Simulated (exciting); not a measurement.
# IrRh3 (I4/mmm) in exciting: reference runs

How does IrRh3 come out in PBEsol? The cell is run as given.

Program: exciting sodium. These are calculated values, not measurements. Logs are shortened: lines on timing, memory, paths and dates and some standing lists are left out, and cuts for length are marked.

### 1 The structure

The structure is tetragonal, space group I4/mmm (No. 139). The conventional cell has a = 3.814 Å, b = 3.814 Å, c = 7.639 Å, α = 90.00°, β = 90.00°, γ = 90.00°. Ir (site symmetry 4/mmm) has 12 Rh at 2.70 Å as nearest neighbours. Rh (site symmetry 4/mmm) has 4 Ir at 2.70 Å and 8 Rh at 2.70 Å as nearest neighbours. Around Rh (site symmetry -4m2) lie 8 Rh at 2.70 Å and 4 Ir at 2.70 Å.

The cell comes from a database or a generator and needn't be the stable form of this composition.

### 2 Single point, PBEsol

The input, input.xml:

```xml
<input>
  <title>IrRh3</title>
  <structure speciespath="./" tshift="false">
    <crystal scale="1">
      <basevect>-3.603288011489 3.603288011489 7.217783043760</basevect>
      <basevect>3.603288011489 -3.603288011489 7.217783043760</basevect>
      <basevect>3.603288011489 3.603288011489 -7.217783043760</basevect>
    </crystal>
    <species speciesfile="Ir.xml" rmt="2.3">
      <atom coord="0.000000000000 0.000000000000 0.000000000000"/>
    </species>
    <species speciesfile="Rh.xml" rmt="2.3">
      <atom coord="0.500000000000 0.500000000000 0.000000000000"/>
      <atom coord="0.250000000000 0.750000000000 0.500000000000"/>
      <atom coord="0.750000000000 0.250000000000 0.500000000000"/>
    </species>
  </structure>
  <groundstate do="fromscratch" ngridk="10 10 10" rgkmax="9" gmaxvr="14" lmaxapw="10" lmaxmat="10" lmaxvr="8" xctype="GGA_PBE_SOL" stype="Fermi Dirac" swidth="0.00183747" nempty="30" ValenceRelativity="iora*" epsengy="1e-05" epspot="1e-05" maxscl="60" tforce="true" outputlevel="normal"/>
  <properties>
    <chargedensityplot>
      <plot3d>
        <box grid="24 24 24">
          <origin coord="0 0 0"/>
          <point coord="1 0 0"/>
          <point coord="0 1 0"/>
          <point coord="0 0 1"/>
        </box>
      </plot3d>
    </chargedensityplot>
    <elfplot>
      <plot3d>
        <box grid="24 24 24">
          <origin coord="0 0 0"/>
          <point coord="1 0 0"/>
          <point coord="0 1 0"/>
          <point coord="0 0 1"/>
        </box>
      </plot3d>
    </elfplot>
    <exccplot>
      <plot3d>
        <box grid="24 24 24">
          <origin coord="0 0 0"/>
          <point coord="1 0 0"/>
          <point coord="0 1 0"/>
          <point coord="0 0 1"/>
        </box>
      </plot3d>
    </exccplot>
  </properties>
</input>
```

Potentials or basis: all-electron LAPW+lo, shipped species files, valence relativity iora*.

Command:

```console
$ OMP_NUM_THREADS=1 exciting_smp
```

INFO.OUT:

```text
================================================================================
EXCITING SODIUM started
[... 10 lines left out ...]

 Lattice vectors (cartesian) :
     -3.6032880115      3.6032880115      7.2177830438
      3.6032880115     -3.6032880115      7.2177830438
      3.6032880115      3.6032880115     -7.2177830438

 Reciprocal lattice vectors (cartesian) :
      0.0000000000      0.8718683168      0.4352572853
      0.8718683168      0.0000000000      0.4352572853
      0.8718683168      0.8718683168      0.0000000000

 Unit cell volume                           :     374.8536711378
 Brillouin zone volume                      :       0.6617254479

 Species :    1 (Ir)
     parameters loaded from                 :    Ir.xml
     name                                   :    iridium
     nuclear charge                         :     -77.00000000
     electronic charge                      :      77.00000000
     atomic mass                            :  350390.15590000
     muffin-tin radius                      :       2.30000000
     # of radial points in muffin-tin       :     450

     atomic positions (lattice) :
       1 :   0.00000000  0.00000000  0.00000000

 Species :    2 (Rh)
     parameters loaded from                 :    Rh.xml
     name                                   :    rhodium
     nuclear charge                         :     -45.00000000
     electronic charge                      :      45.00000000
     atomic mass                            :  187585.25100000
     muffin-tin radius                      :       2.30000000
     # of radial points in muffin-tin       :     400

     atomic positions (lattice) :
       1 :   0.50000000  0.50000000  0.00000000
       2 :   0.25000000  0.75000000  0.50000000
       3 :   0.75000000  0.25000000  0.50000000

 Total number of atoms per unit cell        :       4

 Spin treatment                             :    spin-unpolarised

 Number of Bravais lattice symmetries       :      16
 Number of crystal symmetries               :      16

 k-point grid                               :      10   10   10
 Total number of k-points                   :     102
 k-point set is reduced with crystal symmetries

 R^MT_min * |G+k|_max (rgkmax)              :       9.00000000
 Species with R^MT_min                      :       1 (Ir)
 Maximum |G+k| for APW functions            :       3.91304348
 Maximum |G| for potential and density      :      14.00000000

 G-vector grid sizes                        :      40    40    40
 Total number of G-vectors                  :   17333

 Maximum angular momentum used for
     APW functions                          :      10
     computing H and O matrix elements      :      10
     potential and density                  :       8
     inner part of muffin-tin               :       2

 Total nuclear charge                       :    -212.00000000
 Total electronic charge                    :     212.00000000
 Total core charge                          :     132.00000000
 Total valence charge                       :      80.00000000

 Number of empty states                     :      30
 Total number of valence states             :      71

 Maximum Hamiltonian size                   :     470
 Maximum number of plane-waves              :     405
 Total number of local-orbitals             :      65

 Exchange-correlation type                  :      22
     PBEsol, Phys. Rev. Lett. 100, 136406 (2008)
     Generalised gradient approximation (GGA)

[... 20 lines left out ...]
+ SCF iteration number :    1                                                  +
++++++++++++++++++++++++++++++++++++++++++++++++++++++++++++++++++++++++++++++++
 Total energy                               :    -32165.36414472
 _______________________________________________________________
 Fermi energy                               :         0.52794165
 Kinetic energy                             :     35318.58900941
 Coulomb energy                             :    -66731.33420453
 Exchange energy                            :      -739.16429932
 Correlation energy                         :       -13.45465028

 DOS at Fermi energy (states/Ha/cell)       :       117.68274903

 Electron charges :
     core                                   :       132.00000000
     core leakage                           :         0.00311928
     valence                                :        80.00000000
     interstitial                           :         8.51179432
     charge in muffin-tin spheres :
                  atom     1    Ir          :        75.33040590
                  atom     2    Rh          :        42.69786968
                  atom     3    Rh          :        42.72996505
                  atom     4    Rh          :        42.72996505
     total charge in muffin-tins            :       203.48820568
     total charge                           :       212.00000000

++++++++++++++++++++++++++++++++++++++++++++++++++++++++++++++++++++++++++++++++
+ SCF iteration number :    2                                                  +
++++++++++++++++++++++++++++++++++++++++++++++++++++++++++++++++++++++++++++++++
 Total energy                               :    -32168.68160450
 _______________________________________________________________
 Fermi energy                               :         0.49642496
 Kinetic energy                             :     35327.67102445
 Coulomb energy                             :    -66742.78917748
 Exchange energy                            :      -740.10987259
 Correlation energy                         :       -13.45357888

 DOS at Fermi energy (states/Ha/cell)       :       119.46916421

 Electron charges :
     core                                   :       132.00000000
     core leakage                           :         0.00318108
     valence                                :        80.00000000
     interstitial                           :         7.93314254
     charge in muffin-tin spheres :
                  atom     1    Ir          :        73.34093949
                  atom     2    Rh          :        43.68973430
                  atom     3    Rh          :        43.51809183
                  atom     4    Rh          :        43.51809183
     total charge in muffin-tins            :       204.06685746
     total charge                           :       212.00000000
[... 564 lines left out ...]
++++++++++++++++++++++++++++++++++++++++++++++++++++++++++++++++++++++++++++++++
+ SCF iteration number :   21                                                  +
++++++++++++++++++++++++++++++++++++++++++++++++++++++++++++++++++++++++++++++++
 Total energy                               :    -32201.83628307
 _______________________________________________________________
 Fermi energy                               :         0.47677260
 Kinetic energy                             :     35300.55092447
 Coulomb energy                             :    -66748.58578193
 Exchange energy                            :      -740.34660573
 Correlation energy                         :       -13.45481988

 DOS at Fermi energy (states/Ha/cell)       :       126.35761794

 Electron charges :
     core                                   :       132.00000000
     core leakage                           :         0.00296541
     valence                                :        80.00000000
     interstitial                           :         7.76316656
     charge in muffin-tin spheres :
                  atom     1    Ir          :        74.63983055
                  atom     2    Rh          :        43.20645364
                  atom     3    Rh          :        43.19527463
                  atom     4    Rh          :        43.19527463
     total charge in muffin-tins            :       204.23683344
     total charge                           :       212.00000000

 RMS change in effective potential (target) :  0.690985E-09  ( 0.100000E-04)
 Absolute change in total energy   (target) :  0.625925E-06  ( 0.100000E-04)
 Charge distance                   (target) :  0.135121E-09  ( 0.100000E-04)
 Abs. change in max-nonIBS-force   (target) :   0.00000      ( 0.500000E-04)

++++++++++++++++++++++++++++++++++++++++++++++++++++++++++++++++++++++++++++++++
| Convergency criteria checked for the last 2 iterations                       +
| Convergence targets achieved. Performing final SCF iteration                 +
++++++++++++++++++++++++++++++++++++++++++++++++++++++++++++++++++++++++++++++++
 Total energy                               :    -32201.83628318
 _______________________________________________________________
 Fermi energy                               :         0.47677260
 Kinetic energy                             :     35300.55092442
 Coulomb energy                             :    -66748.58578198
 Exchange energy                            :      -740.34660573
 Correlation energy                         :       -13.45481988

 DOS at Fermi energy (states/Ha/cell)       :       126.35761804

 Electron charges :
     core                                   :       132.00000000
     core leakage                           :         0.00296541
     valence                                :        80.00000000
     interstitial                           :         7.76316655
     charge in muffin-tin spheres :
                  atom     1    Ir          :        74.63983055
                  atom     2    Rh          :        43.20645364
                  atom     3    Rh          :        43.19527463
                  atom     4    Rh          :        43.19527463
     total charge in muffin-tins            :       204.23683345
     total charge                           :       212.00000000

++++++++++++++++++++++++++++++++++++++++++++++++++++++++++++++++++++++++++++++++
+ Self-consistent loop stopped                                                 +
++++++++++++++++++++++++++++++++++++++++++++++++++++++++++++++++++++++++++++++++
 STATE.OUT is written

--------------------------------------------------------------------------------
- Writing atomic positions and forces                                          -
--------------------------------------------------------------------------------

 Atomic positions (lattice) :
 atom     1  Ir  :     0.00000000    0.00000000    0.00000000
 atom     2  Rh  :     0.50000000    0.50000000    0.00000000
 atom     3  Rh  :     0.25000000    0.75000000    0.50000000
 atom     4  Rh  :     0.75000000    0.25000000    0.50000000

 Total atomic forces including IBS (cartesian) :
 atom     1  Ir  :     0.00000000    0.00000000   -0.00000000
 atom     2  Rh  :     0.00000000    0.00000000   -0.00000000
 atom     3  Rh  :     0.00000000    0.00000000    0.00000000
 atom     4  Rh  :     0.00000000    0.00000000   -0.00000000

 Atomic force components including IBS (cartesian) :
 atom     1  Ir  :     0.00000000    0.00000000    0.00000000   HF force
                 :     0.00000000   -0.00000000   -0.00000000   core correction
                 :    -0.00000000   -0.00000000   -0.00000000   IBS correction
 atom     2  Rh  :     0.00000000    0.00000000    0.00000000   HF force
                 :     0.00000000    0.00000000   -0.00000000   core correction
                 :    -0.00000000    0.00000000    0.00000000   IBS correction
 atom     3  Rh  :    -0.00000000   -0.00000000    0.00000000   HF force
                 :    -0.00000000   -0.00000000   -0.00000000   core correction
                 :    -0.00000000    0.00000000    0.00000000   IBS correction
 atom     4  Rh  :     0.00000000    0.00000000   -0.00000000   HF force
                 :     0.00000000    0.00000000    0.00000000   core correction
                 :     0.00000000   -0.00000000    0.00000000   IBS correction

********************************************************************************
[... 7 lines left out ...]
| EXCITING SODIUM stopped                                                      =
================================================================================
```

Wall time 12 min (1 thread of AMD EPYC 7R43 (Zen 3), shared host); peak memory 0.2 GiB.

Results:

- Free energy: -876256.6433 eV
- Band gap on the k mesh: none (metal or under the smearing width)
- All electrons inside the program's atomic spheres: Ir 74.64; Rh 43.21, 43.20 (radii Ir 2.3, Rh 2.3 bohr)

Levels at points of the mesh, in eV from the Fermi level:
```tsv
k point	band 38	band 39	band 40	band 41	band 42	band 43
(0.00, 0.00, 0.00)	-1.00	0.66	0.87	1.12	1.12	1.41
(0.50, 0.00, 0.00)	-1.40	-1.38	-1.27	-0.01	0.33	0.65
(0.50, 0.50, 0.00)	-1.02	0.26	0.39	0.55	0.62	0.73
(0.50, 0.50, 0.50)	-0.10	0.57	0.78	0.87	1.13	1.13
```

Caveat: the log's total energy holds no entropy term; the free energy is that total less TS from the occupations. Spin-orbit coupling is left out, which matters for the levels of Ir.
